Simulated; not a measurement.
# Ga in [Ar] 3d10 4s2 4p1: an all-electron calculation

What are the levels of neutral gallium, how large are its shells, and how does its energy divide?

Program: a radial shooting solver on a logarithmic mesh, Libxc functionals. Level of theory: Dirac Kohn-Sham, LDA (Slater exchange, Perdew-Wang correlation), spin-unpolarised, spherical densities, finite nucleus; open shells fill j = l - 1/2 first. These are calculated values, not measurements, unless marked.

### Step 1. Starting point

| Item | Value |
| --- | --- |
| element | gallium (Z = 31) |
| charge | 0 |
| electrons | 31 |
| configuration | [Ar] 3d10 4s2 4p1 |
| nuclear rms radius | 3.9973 fm |

### Step 2. The calculation

The run's settings:

```text
Z 31
configuration [Ar] 3d10 4s2 4p1
relativity Dirac
functional lda,pw
spin unpolarised
j_filling energy
nucleus finite rms 3.9973 fm
c 137.035999084
```

Run with:

```bash
$ python run_ks.py task.json out
```

The same process makes all the runs of this session.

Q: Predict the outcome of this run.

The runs gave:

| quantity | value |
| --- | --- |
| total energy | -1941.19505 hartree |
| exchange-correlation share of it | 3.74 % |
| −T/E | 1.0195 |
| highest occupied level | 4p1/2, -2.779 eV |
| most extended occupied level | 4p1/2, <r> = 3.34 bohr |
| radius at density 0.001 e/bohr³ | 4.40 bohr |
| maxima of the radial density | 3 |
| ionisation energy, NIST | 5.999 (exp.) eV |

**Reading.** 4 principal shells are occupied and 3 maxima appear in the radial density; where shells overlap, one shows as a shoulder or not at all. −T/E is 1.019: with relativity the kinetic term as defined here no longer equals −E. Minus the highest eigenvalue, 2.779 eV, is 46 % of the tabulated ionisation energy (5.999 eV); the potential of a semilocal functional falls off too fast, so its top eigenvalue is too shallow. Spin polarisation and multiplet splitting are left out.

**Sources of the measured values.**

NIST reports: ionisation energy of Ga 5.9993 eV.

The run behind this took 0.11 s of wall time on one thread of AMD EPYC 7R43. The host was shared with other jobs, which can slow a run.
